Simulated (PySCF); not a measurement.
**C4H12Cl2Si2: geometry, NMR shifts, electronic excitations and core binding energies**

Aim: predict the NMR shifts, electronic excitations and core binding energies of C4H12Cl2Si2 (`C[Si](C)(Cl)[Si](C)(C)Cl`).

Programs: PySCF 2.14.0, with density-fitted response routines of our own. Each step states its level of theory. These are calculated values for one molecule in the gas phase, unless marked as measured. Atoms count from 0, in the outputs and in this text.

**What was measured.**

U. Herzog, Habilitationsschrift, TU Bergakademie Freiberg, 2002/2003 reports, for a solution: ²⁹Si shift of Si1, Si4 against TMS 17.4 ppm.

How close the calculation comes is told below.

## Step 1: The starting structure

20 atoms, charge 0, multiplicity 1; geometry from: GFN2-xTB.

Bonds of the start (Å): C0–Si1 1.91, Si1–C2 1.91, Si1–Cl3 2.05, Si1–Si4 2.34, Si4–C5 1.91, Si4–C6 1.91, Si4–Cl7 2.05, C0–H8 1.09, C0–H9 1.09, C0–H10 1.09, C2–H11 1.09, C2–H12 1.09, C2–H13 1.09, C5–H14 1.09, C5–H15 1.09, C5–H16 1.09, C6–H17 1.09, C6–H18 1.09, C6–H19 1.09.

## Step 2: Relaxing the molecule at PBE0-D3(BJ)/def2-SVP

What the job is given:

```
{"job": {"xc": "PBE0", "basis": "def2-SVP", "d3": "d3bj", "grid": 1, "kind": "geom"}, "charge": 0, "multiplicity": 1}
C      1.642526     1.493558    -0.573513
Si     1.177181    -0.340706    -0.316309
C      2.205648    -1.040257     1.132047
Cl     1.788057    -1.328072    -2.003846
Si    -1.129647    -0.579601     0.010559
C     -2.126653    -0.356300    -1.601395
C     -1.763263     0.676329     1.301708
Cl    -1.592213    -2.437652     0.738130
H      1.115588     1.920276    -1.421970
H      2.706087     1.607244    -0.764039
H      1.399147     2.091039     0.299241
H      2.005857    -2.098661     1.274710
H      3.273306    -0.930347     0.958384
H      1.968267    -0.535506     2.063812
H     -2.011841     0.647509    -1.999062
H     -3.188213    -0.532192    -1.446608
H     -1.788533    -1.050494    -2.365472
H     -1.272030     0.537786     2.260398
H     -1.582809     1.698081     0.983315
H     -2.831609     0.568644     1.466875
```

Log:

```text
step   0  E = -1657.88755646  max force = 0.023830
step   1  E = -1657.89380828  max force = 0.005261
step   2  E = -1657.89438339  max force = 0.002719
step   3  E = -1657.89448849  max force = 0.000592
step   4  E = -1657.89450307  max force = 0.000624
step   5  E = -1657.89450345  max force = 0.000863
step   6  E = -1657.89450428  max force = 0.000702
step   7  E = -1657.89451417  max force = 0.000293
optimisation converged
```

Wall time 3.2 min (1 thread, shared host).

Relaxation path:

```
step  energy from step 0 (eV)  largest force component (eV/Å)
   0                   0.0000                          1.2254
   1                  -0.1701                          0.2705
   2                  -0.1858                          0.1398
   3                  -0.1886                          0.0304
   4                  -0.1890                          0.0321
   5                  -0.1890                          0.0444
   6                  -0.1891                          0.0361
   7                  -0.1893                          0.0151
```

Close pairs (by a distance rule), those that changed most:

```
   bond  before (Å)  after (Å)  change (Å)
Si4–Cl7       2.048      2.099      +0.051
Si1–Cl3       2.048      2.099      +0.051
 Si1–C2       1.909      1.870      -0.039
 Si4–C5       1.908      1.870      -0.038
 Si4–C6       1.909      1.875      -0.035
 C0–Si1       1.910      1.876      -0.034
 C0–H10       1.085      1.102      +0.017
 C6–H18       1.085      1.102      +0.017
```

The final coordinates are the input of the step that follows.

| at the end point | value |
| --- | --- |
| rotational constants (GHz, main isotopes) | 1.162, 0.692, 0.656 |
| dipole moment (D) | 3.19 |

## Step 3: Shielding tensors: PBE0/pcSseg-1

What the job is given:

```
{"job": {"kind": "nmr", "xc": "PBE0", "basis": "pcSseg-1"}, "charge": 0, "multiplicity": 1}
C      1.817946     1.417265    -0.437887
Si     1.169316    -0.327698    -0.209024
C      2.008481    -1.190844     1.221682
Cl     1.599603    -1.399728    -1.961773
Si    -1.167048    -0.427956    -0.042951
C     -1.957931    -0.215624    -1.724536
C     -1.871575     0.766717     1.218457
Cl    -1.588932    -2.371524     0.629257
H      1.348525     1.910572    -1.302116
H      2.907133     1.403370    -0.601542
H      1.612712     2.020693     0.461328
H      1.619771    -2.214429     1.327037
H      3.098091    -1.238046     1.070595
H      1.809463    -0.649452     2.160854
H     -1.793752     0.808876    -2.096127
H     -3.041932    -0.402418    -1.679682
H     -1.505571    -0.916708    -2.441480
H     -1.423316     0.608971     2.210917
H     -1.677344     1.806840     0.910188
H     -2.960767     0.631271     1.309696
```

Level: GIAO PBE0/pcSseg-1 NMR shielding, non-relativistic, gas phase.

Log:

```text
coarse grid: 18280 points
cycle   1  E = -1658.2355923205  dE =  3.464e-01  |g| = 6.138e-01  |ddm| = 3.916e+00
cycle   2  E = -1658.2183371130  dE =  1.726e-02  |g| = 6.742e-01  |ddm| = 1.196e+00
cycle   3  E = -1658.3333186614  dE = -1.150e-01  |g| = 3.920e-02  |ddm| = 6.471e-01
cycle   4  E = -1658.3337082206  dE = -3.896e-04  |g| = 1.800e-02  |ddm| = 8.281e-02
cycle   5  E = -1658.3337978111  dE = -8.959e-05  |g| = 2.590e-03  |ddm| = 2.707e-02
cycle   6  E = -1658.3337989736  dE = -1.163e-06  |g| = 1.625e-03  |ddm| = 5.066e-03
final grid: 156640 points
cycle   7  E = -1658.3771082330  dE = -3.589e-05  |g| = 9.933e-03  |ddm| = 2.407e-02
cycle   8  E = -1658.3770991300  dE =  9.103e-06  |g| = 1.136e-02  |ddm| = 1.781e-02
cycle   9  E = -1658.3771323496  dE = -3.322e-05  |g| = 7.758e-04  |ddm| = 9.970e-03
cycle  10  E = -1658.3771324432  dE = -9.365e-08  |g| = 2.018e-04  |ddm| = 1.247e-03
cycle  11  E = -1658.3771324538  dE = -1.057e-08  |g| = 4.489e-05  |ddm| = 3.301e-04
cycle  12  E = -1658.3771324542  dE = -4.502e-10  |g| = 1.326e-05  |ddm| = 6.604e-05
converged SCF energy = -1658.3771324542

GIAO shielding tensors (ppm)
atom      isotropic    diamagn.    paramagn.     s11        s22        s33       span
  0 C      181.699     256.420     -74.721    170.948    183.899    190.250     19.301
  1 Si     322.140     880.745    -558.605    283.144    323.321    359.955     76.811
  2 C      182.669     255.747     -73.078    172.953    184.059    190.995     18.043
  3 Cl     961.260    1150.293    -189.033    913.263    968.810   1001.708     88.445
  4 Si     321.793     880.709    -558.916    283.508    321.672    360.198     76.690
  5 C      182.547     255.846     -73.299    172.709    183.713    191.218     18.509
  6 C      181.771     256.377     -74.606    170.750    184.045    190.519     19.768
  7 Cl     962.423    1150.218    -187.795    915.180    967.297   1004.791     89.611
  8 H       30.872      32.087      -1.214     26.626     29.136     36.855     10.230
  9 H       30.574      29.258       1.317     26.194     28.057     37.472     11.278
 10 H       31.276      32.390      -1.114     26.895     28.902     38.031     11.137
 11 H       30.289      30.962      -0.673     25.397     29.587     35.884     10.487
 12 H       30.672      28.873       1.799     26.232     28.046     37.737     11.505
 13 H       31.229      31.837      -0.608     26.971     28.640     38.075     11.104
 14 H       31.250      31.890      -0.640     27.016     28.636     38.097     11.081
 15 H       30.688      28.884       1.804     26.223     28.061     37.781     11.558
 16 H       30.217      31.098      -0.880     25.199     29.766     35.687     10.488
 17 H       30.865      32.013      -1.147     26.668     29.072     36.857     10.189
 18 H       31.283      32.409      -1.125     26.855     28.955     38.040     11.185
 19 H       30.567      29.208       1.359     26.170     28.062     37.469     11.298
```

Wall time 58 s (1 thread, shared host).

Shifts follow as δ = σ(reference) − σ, with reference shieldings (ppm) from runs at the same level and on the same kind of geometry: ¹H TMS 31.27, ¹³C TMS 184.4, ²⁹Si TMS 352.0, ³⁵Cl HCl 943. The references are single molecules in the gas phase. Atoms listed in one row are averaged.

| atoms | environment | σ (ppm) | δ (ppm) | δ scaled to CDCl3 | measured |
| --- | --- | --- | --- | --- | --- |
| C0, C2, C5, C6 | methyl carbon bonded to Si | 182.2 | 2.2 | 1.7 | – |
| H8, H9, H10, H11, H12 and 7 more | hydrogen on a methyl carbon bonded to Si | 30.82 | 0.45 | 0.64 | – |
| Si1, Si4 | silicon bonded to 2 C, Cl, Si | 322.0 | 30.0 | – | 17.4 |
| Cl3, Cl7 | chlorine bonded to Si | 962 | -19 | – | – |

The scaled column applies a straight-line fit of computed shieldings to shifts measured in CDCl3, with any fitted terms for Cl, Br or S neighbours (root-mean-square error 0.21 ppm for H, 2.0 ppm for C).

Sources of the measured values: solution; U. Herzog, Habilitationsschrift, TU Bergakademie Freiberg, 2002/2003, against TMS.

The run also stored atomic charges by several schemes (e):

```csv
atoms,Mulliken,IAO,Hirshfeld,ESP fit
"C0, C2, C5, C6",-0.61,-0.71,-0.21,-0.71
"Si1, Si4",0.64,0.82,0.31,0.60
"Cl3, Cl7",-0.35,-0.35,-0.15,-0.27
```

Mayer bond orders: C0–Si1 0.97, Si1–C2 0.99, Si1–Cl3 0.93, Si1–Si4 0.88, Si4–C5 0.99, Si4–C6 0.97, Si4–Cl7 0.93.

## Step 4: TDDFT and polarisability: CAM-B3LYP/def2-SVPD

Settings changed since step 3:

```diff
@@ -1,2 +1,2 @@
-{"job": {"kind": "nmr", "xc": "PBE0", "basis": "pcSseg-1"}, "charge": 0, "multiplicity": 1}
+{"job": {"kind": "uv", "xc": "CAM-B3LYP", "basis": "def2-SVPD", "ip": true}, "charge": 0, "multiplicity": 1}
 C      1.817946     1.417265    -0.437887
```

With the program's defaults for keys left out, this is: TDDFT CAM-B3LYP/def2-SVPD, vertical, gas phase, core orbitals frozen in the response.

Log:

```text
coarse grid: 18280 points
cycle   1  E = -1658.2923587662  dE =  4.163e-01  |g| = 5.141e-01  |ddm| = 6.211e+00
cycle   2  E = -1658.3185932734  dE = -2.623e-02  |g| = 4.334e-01  |ddm| = 1.708e+00
cycle   3  E = -1658.3682069736  dE = -4.961e-02  |g| = 3.223e-02  |ddm| = 7.608e-01
cycle   4  E = -1658.3685148282  dE = -3.079e-04  |g| = 1.570e-02  |ddm| = 1.331e-01
cycle   5  E = -1658.3685941791  dE = -7.935e-05  |g| = 2.363e-03  |ddm| = 3.735e-02
cycle   6  E = -1658.3685959092  dE = -1.730e-06  |g| = 1.027e-03  |ddm| = 7.576e-03
final grid: 156640 points
cycle   7  E = -1658.5675323265  dE = -3.025e-05  |g| = 4.977e-03  |ddm| = 7.148e-02
cycle   8  E = -1658.5675330027  dE = -6.763e-07  |g| = 4.714e-03  |ddm| = 1.612e-02
cycle   9  E = -1658.5675387942  dE = -5.791e-06  |g| = 1.588e-04  |ddm| = 6.898e-03
cycle  10  E = -1658.5675388015  dE = -7.343e-09  |g| = 8.789e-05  |ddm| = 6.349e-04
cycle  11  E = -1658.5675388039  dE = -2.359e-09  |g| = 1.827e-05  |ddm| = 2.133e-04
cycle  12  E = -1658.5675388040  dE = -1.000e-10  |g| = 4.628e-06  |ddm| = 4.221e-05
converged SCF energy = -1658.5675388040

Static polarisability (au): isotropic 128.596, principal 124.753 126.595 134.440

Singlet excitations
state   eV       nm        f      main configurations
  1   6.4738    191.5   0.05116   H->L+1 0.52, H->L 0.37
  2   6.6385    186.8   0.06416   H->L+2 0.82
  3   7.1310    173.9   0.00257   H->L 0.58, H->L+1 0.33
  4   7.5427    164.4   0.00415   H-1->L+1 0.45, H-2->L+1 0.16, H-1->L 0.11
  5   7.5686    163.8   0.00239   H-2->L+2 0.25, H-1->L+2 0.23, H-2->L+1 0.20
  6   7.8382    158.2   0.25251   H->L+3 0.77
  7   8.0091    154.8   0.07540   H-1->L 0.42, H-2->L+2 0.30
  8   8.0460    154.1   0.08803   H-2->L 0.53, H-1->L+2 0.25
  9   8.1582    152.0   0.00501   H-3->L+1 0.23, H->L+4 0.17, H-1->L 0.14
 10   8.1812    151.5   0.06166   H->L+4 0.23, H-1->L+1 0.19, H-2->L+2 0.15

Triplet excitations (Tamm-Dancoff, eV): 5.7246 5.8870 7.0256 7.2288
Vertical ionisation energy (delta-SCF) = 9.3175 eV
```

Run time: 9.3 min. Hardware: 1 thread, shared host.

Frontier orbitals and where they lie:

```
orbital      eV                         atoms
 HOMO−3  -10.42            Cl3 43 %, Cl7 43 %
 HOMO−2   -9.94   Cl3 31 %, Cl7 18 %, C2 10 %
 HOMO−1   -9.90    Cl7 36 %, Cl3 22 %, C6 8 %
   HOMO   -8.75  Si4 21 %, Si1 21 %, Cl3 14 %
   LUMO    0.78    C6 11 %, C0 11 %, Si1 10 %
 LUMO+1    1.02  Cl7 25 %, Si4 18 %, Si1 13 %
 LUMO+2    1.06  Cl3 20 %, Si1 18 %, Si4 13 %
```

With each of the 10 states as a Gaussian band of 0.4 eV half-width at 1/e, the curve within the window shown has maxima at 189 nm (ε 4,500), 156 nm (ε 18,000) L/(mol cm). Beyond the last state computed it falls off for lack of states. The curve at chosen wavelengths:

(nm, ε (L/mol/cm)): (146, 4150), (149, 8995), (151, 12704), (154, 16956), (156, 17860), (159, 15910), (161, 13064), (164, 8256), (166, 5529), (169, 2782), (172, 1565), (174, 1398), (177, 1799), (179, 2342), (182, 3301), (184, 3877), (187, 4418), (190, 4432), (192, 4157), (195, 3446), (197, 2873), (200, 2021), (202, 1522), (205, 930), (207, 642), (210, 347)

Ground-state properties from the same run:

```
           property  computed
  dipole moment (D)      3.45
polarisability (Å³)     19.06
 HOMO–LUMO gap (eV)      9.53
      −ε(HOMO) (eV)      8.75
```

## Step 5: X-ray photoelectron lines: SCAN, X2C

Settings changed since step 4:

```diff
@@ -1,2 +1,2 @@
-{"job": {"kind": "uv", "xc": "CAM-B3LYP", "basis": "def2-SVPD", "ip": true}, "charge": 0, "multiplicity": 1}
+{"job": {"kind": "xps"}, "charge": 0, "multiplicity": 1}
 C      1.817946     1.417265    -0.437887
```

Method: delta-SCF UKS SCAN, pcX-2 on the ionised atom, pcseg-1 elsewhere, spin-free X2C.

Log:

```text
ground state, core basis on atom 0 (C), 219 functions
  cycle   1  E = -1662.64514398  |g| = 7.66e-01
  cycle   2  E = -1662.54123409  |g| = 9.57e-01
  cycle   3  E = -1662.80289555  |g| = 7.06e-02
  cycle   4  E = -1662.80433280  |g| = 2.69e-02
  cycle   5  E = -1662.80454753  |g| = 7.02e-03
  cycle   6  E = -1662.80455660  |g| = 3.79e-03
  cycle   7  E = -1662.80455572  |g| = 5.59e-04
  cycle   8  E = -1662.80456073  |g| = 1.50e-04
  E(ground) = -1662.88835576 Eh
hole in C 1s of atom 0
  cycle   1  E = -1651.55954173  |g| = 1.51e+00
  cycle   2  E = -1650.89707532  |g| = 1.78e+00
  cycle   3  E = -1652.07853275  |g| = 3.41e-01
  cycle   4  E = -1652.11892076  |g| = 1.58e-01
  cycle   5  E = -1652.13396526  |g| = 4.55e-02
  cycle   6  E = -1652.13500721  |g| = 1.38e-02
  cycle   7  E = -1652.13511059  |g| = 5.69e-03
  cycle   8  E = -1652.13513170  |g| = 1.46e-03
  cycle   9  E = -1652.13513388  |g| = 7.58e-04
  cycle  10  E = -1652.13513379  |g| = 3.42e-04
  E(ion) = -1652.21712271 Eh   <S^2> = 0.7672   hole on atom = 1.000   binding energy = 290.379 eV
ground state, core basis on atom 1 (Si), 230 functions
  cycle   1  E = -1662.90313339  |g| = 2.87e-01
  cycle   2  E = -1662.90304992  |g| = 4.31e-02
  cycle   3  E = -1662.90279360  |g| = 4.68e-02
  cycle   4  E = -1662.90334824  |g| = 7.90e-03
  cycle   5  E = -1662.90336317  |g| = 9.10e-04
  cycle   6  E = -1662.90336451  |g| = 1.57e-04
  E(ground) = -1662.94543405 Eh
hole in Si 1s of atom 1
  cycle   1  E = -1593.95322449  |g| = 4.35e+00
  cycle   2  E = -1592.61501792  |g| = 2.67e+00
  cycle   3  E = -1593.51447167  |g| = 1.43e+00
  cycle   4  E = -1594.96007641  |g| = 3.49e-01
  cycle   5  E = -1595.00693032  |g| = 1.95e-01
  cycle   6  E = -1595.03186989  |g| = 5.16e-02
  cycle   7  E = -1595.03340353  |g| = 1.72e-02
  cycle   8  E = -1595.03356010  |g| = 5.27e-03
  cycle   9  E = -1595.03357390  |g| = 1.58e-03
  cycle  10  E = -1595.03357709  |g| = 6.37e-04
  cycle  11  E = -1595.03357625  |g| = 2.80e-04
  E(ion) = -1595.08117438 Eh   <S^2> = 0.7525   hole on atom = 1.000   binding energy = 1846.681 eV
hole in Si 2p of atom 1
  cycle   1  E = -1658.61241350  |g| = 1.25e+00
  cycle   2  E = -1658.01632773  |g| = 1.47e+00
  cycle   3  E = -1658.83746601  |g| = 4.29e-01
  cycle   4  E = -1658.94825161  |g| = 1.23e-01
  cycle   5  E = -1658.95596916  |g| = 4.94e-02
  cycle   6  E = -1658.95758872  |g| = 1.13e-02
  cycle   7  E = -1658.95764814  |g| = 4.91e-03
  cycle   8  E = -1658.95766289  |g| = 1.16e-03
  cycle   9  E = -1658.95766433  |g| = 3.55e-04
  E(ion) = -1659.00874687 Eh   <S^2> = 0.7520   hole on atom = 1.003   binding energy = 107.123 eV
  2p3/2 = 106.846 eV   2p1/2 = 107.474 eV
ground state, core basis on atom 3 (Cl), 230 functions
  cycle   1  E = -1662.99026897  |g| = 4.86e-01
  cycle   2  E = -1662.99030708  |g| = 5.12e-02
  cycle   3  E = -1662.99009165  |g| = 4.90e-02
  cycle   4  E = -1662.99069833  |g| = 9.79e-03
  cycle   5  E = -1662.99072239  |g| = 2.47e-03
  cycle   6  E = -1662.99072337  |g| = 2.84e-04
  E(ground) = -1663.05777198 Eh
hole in Cl 1s of atom 3
  cycle   1  E = -1557.80527482  |g| = 5.47e+00
  cycle   2  E = -1558.24298256  |g| = 2.17e+00
  cycle   3  E = -1558.76072005  |g| = 7.64e-01
  cycle   4  E = -1559.01830664  |g| = 2.62e-01
  cycle   5  E = -1559.05306834  |g| = 1.12e-01
  cycle   6  E = -1559.05948394  |g| = 2.50e-02
  cycle   7  E = -1559.05973864  |g| = 1.05e-02
  cycle   8  E = -1559.05980002  |g| = 2.69e-03
  cycle   9  E = -1559.05980144  |g| = 8.66e-04
  cycle  10  E = -1559.05980307  |g| = 1.40e-04
  E(ion) = -1559.13407036 Eh   <S^2> = 0.7520   hole on atom = 1.000   binding energy = 2827.908 eV
hole in Cl 2p of atom 3
  cycle   1  E = -1654.94216209  |g| = 1.71e+00
  cycle   2  E = -1654.91019874  |g| = 1.28e+00
  cycle   3  E = -1655.36758737  |g| = 2.73e-01
  cycle   4  E = -1655.40452522  |g| = 1.45e-01
  cycle   5  E = -1655.41646372  |g| = 3.99e-02
  cycle   6  E = -1655.41724509  |g| = 1.03e-02
  cycle   7  E = -1655.41730494  |g| = 3.39e-03
  cycle   8  E = -1655.41731097  |g| = 9.23e-04
  cycle   9  E = -1655.41730977  |g| = 1.76e-04
  E(ion) = -1655.49135638 Eh   <S^2> = 0.7517   hole on atom = 1.001   binding energy = 205.893 eV
  2p3/2 = 205.313 eV   2p1/2 = 206.967 eV
```

Wall time 1.7 min (1 thread, shared host).

The holes in one table. −ε is the ground-state orbital energy:

```csv
hole,stands for,environment,ΔSCF (eV; 2p as the shell's mean),−ε (eV),⟨S²⟩
C1s on C0,"C0, C2, C5, C6",methyl carbon bonded to Si,290.38,273.6,0.767
Si1s on Si1,"Si1, Si4","silicon bonded to 2 C, Cl, Si",1846.68,1794.0,0.752
Si2p on Si1,"Si1, Si4","silicon bonded to 2 C, Cl, Si",107.06,96.8,0.752
Cl1s on Cl3,"Cl3, Cl7",chlorine bonded to Si,2827.91,2763.2,0.752
Cl2p on Cl3,"Cl3, Cl7",chlorine bonded to Si,205.86,193.0,0.752
```

Each hole run stands for the others of its class of like atoms.

With the spin-orbit splitting: Si1 2p3/2 106.85, 2p1/2 107.47 eV; Cl3 2p3/2 205.31, 2p1/2 206.97 eV. The table gives each 2p level as the mean over the whole 2p shell (two parts 2p3/2, one part 2p1/2), which differs a little from the single hole in the log.

## Step 6: Outcome

| quantity | value |
| --- | --- |
| rotational constants (main isotopes) | 1.16, 0.69, 0.66 GHz |
| ¹³C shifts against TMS (PBE0/pcSseg-1, means over atoms taken as alike) | 2.2 ppm |
| ¹H shifts against TMS (PBE0/pcSseg-1, means over atoms taken as alike) | 0.45 ppm |
| ²⁹Si shifts against TMS (PBE0/pcSseg-1, means over atoms taken as alike) | 30.0 ppm |
| ³⁵Cl shifts against HCl (PBE0/pcSseg-1, means over atoms taken as alike) | -19 ppm |
| measured, and computed on the same scale | Si1 δ 17.4, 30.0 ppm |
| lowest singlet (CAM-B3LYP/def2-SVPD) | 6.47 eV (192 nm), f = 0.051 |
| brightest single state of those computed | state 6, 7.84 eV, f = 0.253 |
| lowest triplet | 5.72 eV |
| vertical ionisation energy (ΔSCF) | 9.32 eV |
| C1s binding energies, SCAN/pcX-2 | C0 290.38 eV |
| Si1s binding energies, SCAN/pcX-2 | Si1 1846.68 eV |
| Si2p binding energies, SCAN/pcX-2 | Si1 107.06 eV |
| Cl1s binding energies, SCAN/pcX-2 | Cl3 2827.91 eV |
| Cl2p binding energies, SCAN/pcX-2 | Cl3 205.86 eV |

**Reading.** The optimisation took 7 steps and gained 0.189 eV; among the close pairs (by a distance rule), Si4–Cl7 changed most, from 2.048 to 2.099 Å. No frequency check was run at this level, so the end point may be a saddle. At PBE0/pcSseg-1: The widest tensor belongs to Cl3, Cl7: span 89 ppm, with a paramagnetic part of -188 ppm. The one measured ²⁹Si shift is missed by +12.6 ppm (computed less measured, unscaled). Vibration, temperature and solvent are missing from the calculation, and it holds one conformer, so part of the miss against the measured shifts is not the functional's. The first singlet state (HOMO→LUMO+1 0.52, HOMO→LUMO 0.37) lies at 6.47 eV and is bright; of the 10 states computed, the strongest absorption comes from state 6 at 7.84 eV. The lowest triplet lies 0.75 eV below the lowest singlet (triplets in Tamm-Dancoff, singlets in full TDDFT). The orbital energy would give 8.75 eV for ionisation, ΔSCF gives 9.32 eV.
